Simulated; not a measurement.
# The arsenic atom (quartet): density functionals in 6-31G, part 2 of 2

Gaussian basis; 6-31G, all electrons in the functionals, frozen cores in the correlation of double hybrids and RPA. Earlier steps stand in the parts before.

## (11) r2SCAN0 (unrestricted)

File in.yaml:

```yaml
crystal:
  periodic: [false, false, false]
  atoms:
    - {symbol: As, position_ang: [0.000000, 0.000000, 0.000000]}
basis:
  gaussian: {orbitals: 6-31G}
magnetization: {spin_polarized: true, initial_magnetization: 3}
hamiltonian: {xc: {name: r2SCAN0}}
```

On the command line:

```sh
$ dft run in.yaml --threads 1 --pin off --events-out ev --progress --plain --max-ram 2393MiB
```

Output (excerpt; [...] marks lines left out):

```text
Functional definition: r2SCAN0
  name "r2SCAN0"
  cite "Bursch, Neugebauer, Ehlert & Grimme, J. Chem. Phys. 156, 134105 (2022) doi:10.1063/5.0086040"
  cite "Furness, Kaplan, Ning, Perdew & Sun, J. Phys. Chem. Lett. 11, 8208 (2020) doi:10.1021/acs.jpclett.0c02405"
  cite "Furness, Kaplan, Ning, Perdew & Sun, J. Phys. Chem. Lett. 11, 9248 (2020) doi:10.1021/acs.jpclett.0c03077"
  parent r2scan
[...]
195 factors; integrals over basis functions are off by at most 1.9e-4 eV
[...]
mean field -60829.37370323 eV, -2235.4382519634 hartree, gradient 2.3e-5 eV, S^2 3.750146; 0 other end points of the search recorded, 0 dependent functions left out
reference -60829.37370992 eV, -2235.4382522092 hartree; 18, 15 occupied and 11, 14 virtual orbitals, 195 factors
Total energy: -60829.37370992 eV, -2235.4382522092 hartree
```

Run time: 1.2 s. Hardware: 1 thread of Arm Neoverse V1, shared host.

From the report: ⟨S²⟩ of the determinant 3.750 (pure quartet: 3.75).

## (12) BHLYP (unrestricted)

Edit in.yaml of step 11 so:

```diff
@@ -7,2 +7,2 @@
 magnetization: {spin_polarized: true, initial_magnetization: 3}
-hamiltonian: {xc: {name: r2SCAN0}}
+hamiltonian: {xc: {name: BHLYP}}
```

The command is unchanged.

Output:

```text
Functional definition: BHLYP
  name "BHLYP"
  cite "Becke, J. Chem. Phys. 98, 1372 (1993) doi:10.1063/1.464304"
  cite "Becke, Phys. Rev. A 38, 3098 (1988) doi:10.1103/PhysRevA.38.3098"
  cite "Lee, Yang & Parr, Phys. Rev. B 37, 785 (1988) doi:10.1103/PhysRevB.37.785"
  parameter a = 0.5
  exchange = (1 - a)*b88_x + a*exact_x
  correlation = lyp_c
195 factors; integrals over basis functions are off by at most 1.9e-4 eV
mean field evaluation 1: about -60829.8512 eV, gradient 2.1e0 eV
mean field evaluation 2: about -60829.8849 eV, gradient 8.0e-1 eV
mean field evaluation 4: about -60829.8864 eV, gradient 3.1e-2 eV
mean field evaluation 8: about -60829.8873 eV, gradient 1.6e-4 eV
mean field -60829.88734429 eV, -2235.4571279239 hartree, gradient 5.9e-6 eV, S^2 3.750149; 0 other end points of the search recorded, 0 dependent functions left out
reference -60829.88744541 eV, -2235.4571316402 hartree; 18, 15 occupied and 11, 14 virtual orbitals, 195 factors
Total energy: -60829.88744541 eV, -2235.4571316402 hartree
```

Wall time 0.45 s (1 thread of Arm Neoverse V1, shared host).

From the report: ⟨S²⟩ of the determinant 3.750 (pure quartet: 3.75).

## (13) CAM-B3LYP (unrestricted)

Edit in.yaml of step 12 so:

```diff
@@ -7,2 +7,2 @@
 magnetization: {spin_polarized: true, initial_magnetization: 3}
-hamiltonian: {xc: {name: BHLYP}}
+hamiltonian: {xc: {name: CAM-B3LYP}}
```

The command is unchanged.

Output (excerpt; [...] marks lines left out):

```text
Functional definition: CAM-B3LYP
  name "CAM-B3LYP"
  cite "Yanai, Tew & Handy, Chem. Phys. Lett. 393, 51 (2004) doi:10.1016/j.cplett.2004.06.011"
  cite "Iikura, Tsuneda, Yanai & Hirao, J. Chem. Phys. 115, 3540 (2001) doi:10.1063/1.1383587"
  cite "Becke, Phys. Rev. A 38, 3098 (1988) doi:10.1103/PhysRevA.38.3098"
  cite "Lee, Yang & Parr, Phys. Rev. B 37, 785 (1988) doi:10.1103/PhysRevB.37.785"
  cite "Vosko, Wilk & Nusair, Can. J. Phys. 58, 1200 (1980) doi:10.1139/p80-159"
[...]
  # Exact exchange under (alpha + beta erf(omega r))/r, Becke's under what is left of 1/r.
[...]
195 factors; integrals over basis functions are off by at most 1.9e-4 eV
55 factors; integrals over basis functions are off by at most 5.9e-5 eV
[...]
mean field -60833.23590486 eV, -2235.5801852553 hartree, gradient 1.0e-5 eV, S^2 3.750153; 0 other end points of the search recorded, 0 dependent functions left out
reference -60833.23597658 eV, -2235.5801878911 hartree; 18, 15 occupied and 11, 14 virtual orbitals, 195 factors
Total energy: -60833.23597658 eV, -2235.5801878911 hartree
```

Wall time 0.57 s (1 thread of Arm Neoverse V1, shared host).

From the report: ⟨S²⟩ of the determinant 3.750 (pure quartet: 3.75).

## (14) wB97X-V (unrestricted)

Edit in.yaml of step 13 so:

```diff
@@ -7,2 +7,2 @@
 magnetization: {spin_polarized: true, initial_magnetization: 3}
-hamiltonian: {xc: {name: CAM-B3LYP}}
+hamiltonian: {xc: {name: wB97X-V}}
```

Same command.

Output (excerpt; [...] marks lines left out):

```text
Functional definition: wB97X-V
  name "wB97X-V"
  cite "Mardirossian & Head-Gordon, Phys. Chem. Chem. Phys. 16, 9904 (2014) doi:10.1039/C3CP54374A"
  cite "Becke, J. Chem. Phys. 107, 8554 (1997) doi:10.1063/1.475007"
  cite "Vydrov & Van Voorhis, J. Chem. Phys. 133, 244103 (2010) doi:10.1063/1.3521275"
[...]
      + integral(e_c_pw_opposite_spin*poly(b97_u_opposite, cos0, cos1)) + vv10(b, c)
195 factors; integrals over basis functions are off by at most 1.9e-4 eV
51 factors; integrals over basis functions are off by at most 9.6e-5 eV
[...]
mean field -60824.14637764 eV, -2235.2461512911 hartree, gradient 2.3e-5 eV, S^2 3.750156; 0 other end points of the search recorded, 0 dependent functions left out
reference -60824.14637891 eV, -2235.2461513377 hartree; 18, 15 occupied and 11, 14 virtual orbitals, 195 factors
Total energy: -60824.14637891 eV, -2235.2461513377 hartree
```

It took 1.4 s on 1 thread of Arm Neoverse V1, shared host.

From the report: ⟨S²⟩ of the determinant 3.750 (pure quartet: 3.75).

## (15) wB97M-V (unrestricted)

Edit in.yaml of step 14 so:

```diff
@@ -7,2 +7,3 @@
 magnetization: {spin_polarized: true, initial_magnetization: 3}
-hamiltonian: {xc: {name: wB97X-V}}
+hamiltonian: {xc: {name: wB97M-V}}
+output: {orbitals: {seedname: orbitals}}
```

Launched as before.

Output (excerpt; [...] marks lines left out):

```text
Functional definition: wB97M-V
  name "wB97M-V"
  cite "Mardirossian & Head-Gordon, J. Chem. Phys. 144, 214110 (2016) doi:10.1063/1.4952647"
  cite "Becke, J. Chem. Phys. 107, 8554 (1997) doi:10.1063/1.475007"
  cite "Vydrov & Van Voorhis, J. Chem. Phys. 133, 244103 (2010) doi:10.1063/1.3521275"
  # Of w^i u^j: cxij and so on, Table III.
[...]
  gx(w, u) = 1 - cx + cx01*u + cx10*w
  gss(w, u) = css00 + css04*u^4 + css10*w + css20*w^2 + css43*w^4*u^3
  gos(w, u) = cos00 + cos10*w + (cos20 + cos21*u)*w^2 + (cos60 + cos61*u)*w^6
[...]
      + integral(e_c_pw_mod_opposite_spin*gos(b97_w_opposite, b97_u_opposite)) + vv10(b, c)
195 factors; integrals over basis functions are off by at most 1.9e-4 eV
51 factors; integrals over basis functions are off by at most 9.6e-5 eV
[...]
mean field -60826.75786480 eV, -2235.3421216739 hartree, gradient 1.4e-5 eV, S^2 3.750182; 0 other end points of the search recorded, 0 dependent functions left out
reference -60826.75788742 eV, -2235.3421225052 hartree; 18, 15 occupied and 11, 14 virtual orbitals, 195 factors
Total energy: -60826.75788742 eV, -2235.3421225052 hartree
```

It took 1.7 s on 1 thread of Arm Neoverse V1, shared host.

From the report: ⟨S²⟩ of the determinant 3.750 (pure quartet: 3.75).

## (16) HSE06 (unrestricted)

Edit in.yaml of step 15 so:

```diff
@@ -7,3 +7,2 @@
 magnetization: {spin_polarized: true, initial_magnetization: 3}
-hamiltonian: {xc: {name: wB97M-V}}
-output: {orbitals: {seedname: orbitals}}
+hamiltonian: {xc: {name: HSE06}}
```

Launched as before.

Output (excerpt; [...] marks lines left out):

```text
Functional definition: HSE06
  name "HSE06"
  cite "Heyd, Scuseria & Ernzerhof, J. Chem. Phys. 118, 8207 (2003) doi:10.1063/1.1564060"
  cite "Krukau, Vydrov, Izmaylov & Scuseria, J. Chem. Phys. 125, 224106 (2006) doi:10.1063/1.2404663"
  cite "Heyd & Scuseria, J. Chem. Phys. 120, 7274 (2004) doi:10.1063/1.1668634"
  cite "Ernzerhof & Perdew, J. Chem. Phys. 109, 3313 (1998) doi:10.1063/1.476928"
  cite "Perdew, Burke & Ernzerhof, Phys. Rev. Lett. 77, 3865 (1996) doi:10.1103/PhysRevLett.77.3865"
  parent pbe
[...]
  # The whole range is PBE's own exchange, as in plane waves. The composition of these papers is wPBEh.
[...]
195 factors; integrals over basis functions are off by at most 1.9e-4 eV
26 factors; integrals over basis functions are off by at most 5.0e-7 eV
[...]
mean field -60822.77034354 eV, -2235.1955829707 hartree, gradient 8.4e-5 eV, S^2 3.750183; 0 other end points of the search recorded, 0 dependent functions left out
reference -60822.77036873 eV, -2235.1955838965 hartree; 18, 15 occupied and 11, 14 virtual orbitals, 195 factors
Total energy: -60822.77036873 eV, -2235.1955838965 hartree
```

Wall time 0.57 s (1 thread of Arm Neoverse V1, shared host).

From the report: ⟨S²⟩ of the determinant 3.750 (pure quartet: 3.75).

## (17) B2PLYP (unrestricted)

Edit in.yaml of step 16 so:

```diff
@@ -7,2 +7,3 @@
 magnetization: {spin_polarized: true, initial_magnetization: 3}
-hamiltonian: {xc: {name: HSE06}}
+hamiltonian: {xc: {name: B2PLYP}}
+correlation: {electrons: outside_noble_gas}
```

Launched as before.

Output (excerpt; [...] marks lines left out):

```text
Functional definition: B2PLYP
  name "B2PLYP"
  cite "Grimme, J. Chem. Phys. 124, 034108 (2006) doi:10.1063/1.2148954"
  cite "Becke, Phys. Rev. A 38, 3098 (1988) doi:10.1103/PhysRevA.38.3098"
  cite "Lee, Yang & Parr, Phys. Rev. B 37, 785 (1988) doi:10.1103/PhysRevB.37.785"
[...]
195 factors; integrals over basis functions are off by at most 1.9e-4 eV
[...]
mean field -60818.37948759 eV, -2235.0342219907 hartree, gradient 5.3e-6 eV, S^2 3.750158; 0 other end points of the search recorded, 0 dependent functions left out
14 core orbitals not correlated: weight in the atoms' cores, before any rotation towards them, 1.000 or more for the frozen orbitals, at most 0.000 for the correlated occupied ones
reference -60818.37958336 eV, -2235.0342255101 hartree; 4, 1 occupied and 11, 14 virtual orbitals, 195 factors
second order -0.48368163 eV of doubles, -0.00000000 eV of singles
Total energy: -60818.51017740 eV, -2235.0390247525 hartree
```

Run time: 0.51 s. Hardware: 1 thread of Arm Neoverse V1, shared host.

From the report: ⟨S²⟩ of the determinant 3.750 (pure quartet: 3.75).

## (18) PBE-QIDH (unrestricted)

Edit in.yaml of step 17 so:

```diff
@@ -7,3 +7,3 @@
 magnetization: {spin_polarized: true, initial_magnetization: 3}
-hamiltonian: {xc: {name: B2PLYP}}
+hamiltonian: {xc: {name: PBE-QIDH}}
 correlation: {electrons: outside_noble_gas}
```

The command is unchanged.

Output (excerpt; [...] marks lines left out):

```text
Functional definition: PBE-QIDH
  name "PBE-QIDH"
  cite "Brémond, Sancho-García, Pérez-Jiménez & Adamo, J. Chem. Phys. 141, 031101 (2014) doi:10.1063/1.4890314"
  cite "Perdew, Burke & Ernzerhof, Phys. Rev. Lett. 77, 3865 (1996) doi:10.1103/PhysRevLett.77.3865"
[...]
195 factors; integrals over basis functions are off by at most 1.9e-4 eV
[...]
mean field -60812.19269661 eV, -2234.8068616156 hartree, gradient 8.8e-6 eV, S^2 3.750196; 0 other end points of the search recorded, 0 dependent functions left out
14 core orbitals not correlated: weight in the atoms' cores, before any rotation towards them, 1.000 or more for the frozen orbitals, at most 0.000 for the correlated occupied ones
reference -60812.19270430 eV, -2234.8068618985 hartree; 4, 1 occupied and 11, 14 virtual orbitals, 195 factors
second order -0.44692413 eV of doubles, -0.00000000 eV of singles
Total energy: -60812.34167902 eV, -2234.8123366182 hartree
```

It took 0.48 s on 1 thread of Arm Neoverse V1, shared host.

From the report: ⟨S²⟩ of the determinant 3.750 (pure quartet: 3.75).

## (19) RPA-PBE

File in.yaml:

```yaml
crystal:
  periodic: [false, false, false]
  atoms:
    - {symbol: As, position_ang: [0.000000, 0.000000, 0.000000]}
basis:
  gaussian: {orbitals: 6-31G}
magnetization: {spin_polarized: true, initial_magnetization: 3}
hamiltonian: {xc: {name: PBE}}
correlation: {method: rpa, electrons: outside_noble_gas}
```

Launched as before.

Output:

```text
Functional definition: PBE
  name "PBE"
  cite "Perdew, Burke & Ernzerhof, Phys. Rev. Lett. 77, 3865 (1996) doi:10.1103/PhysRevLett.77.3865"
  parent pbe
  parameter kappa = 0.804
  parameter beta = 0.06672455060314922
  exchange = pbe_x(kappa = kappa, mu = beta*pi^2/3)
  correlation = pbe_c(beta = beta)
195 factors; integrals over basis functions are off by at most 1.9e-4 eV
mean field evaluation 1: about -60820.5594 eV, gradient 3.5e0 eV
mean field evaluation 2: about -60820.5590 eV, gradient 3.5e0 eV
mean field evaluation 4: about -60820.6538 eV, gradient 5.9e-1 eV
mean field evaluation 8: about -60820.6544 eV, gradient 1.5e-5 eV
mean field -60820.65437160 eV, -2235.1178224360 hartree, gradient 4.6e-7 eV, S^2 3.750195; 0 other end points of the search recorded, 0 dependent functions left out
14 core orbitals not correlated: weight in the atoms' cores, before any rotation towards them, 1.000 or more for the frozen orbitals, at most 0.000 for the correlated occupied ones
reference -60786.24641338 eV, -2233.8533532939 hartree; 4, 1 occupied and 11, 14 virtual orbitals, 195 factors
Total energy: -60787.47845086 eV, -2233.8986298362 hartree
```

Wall time 1.2 s (1 thread of Arm Neoverse V1, shared host).

From the report: ⟨S²⟩ of the determinant 3.750 (pure quartet: 3.75).

## (20) Side by side

```csv
functional,energy (eV),⟨S²⟩,time
SPW92,-60739.8602,3.750,0.21 s
PBE,-60820.6544,3.750,0.39 s
BLYP,-60831.0969,3.750,0.36 s
revPBE,-60825.1276,3.750,0.36 s
r2SCAN,-60829.3793,3.750,1.2 s
B97M-V,-60818.3779,3.751,1.5 s
PBE0,-60822.6957,3.750,0.45 s
B3LYP,-60831.0391,3.750,0.42 s
r2SCANh,-60829.3760,3.750,1.2 s
r2SCAN0,-60829.3737,3.750,1.2 s
BHLYP,-60829.8874,3.750,0.45 s
CAM-B3LYP,-60833.2360,3.750,0.57 s
wB97X-V,-60824.1464,3.750,1.4 s
wB97M-V,-60826.7579,3.750,1.7 s
HSE06,-60822.7704,3.750,0.57 s
B2PLYP,-60818.5102,3.750,0.51 s
PBE-QIDH,-60812.3417,3.750,0.48 s
RPA-PBE,-60787.4785,3.750,1.2 s
```

Orbital levels of the runs that wrote orbitals: PBE HOMO -5.83, LUMO -3.49 eV; PBE0 HOMO -7.03, LUMO -2.50 eV; wB97M-V HOMO -8.96, LUMO -0.55 eV.

## (21) Results

The summary covers parts 1 to 2.

```
                quantity                        value
spread of total energies                      93.4 eV
       quickest, slowest  SPW92 0.21 s, wB97M-V 1.7 s
```

In words: Total energies of different functionals can't be ranked; only differences within one functional count. These atomic energies are the zero for atomisation energies at the same level.
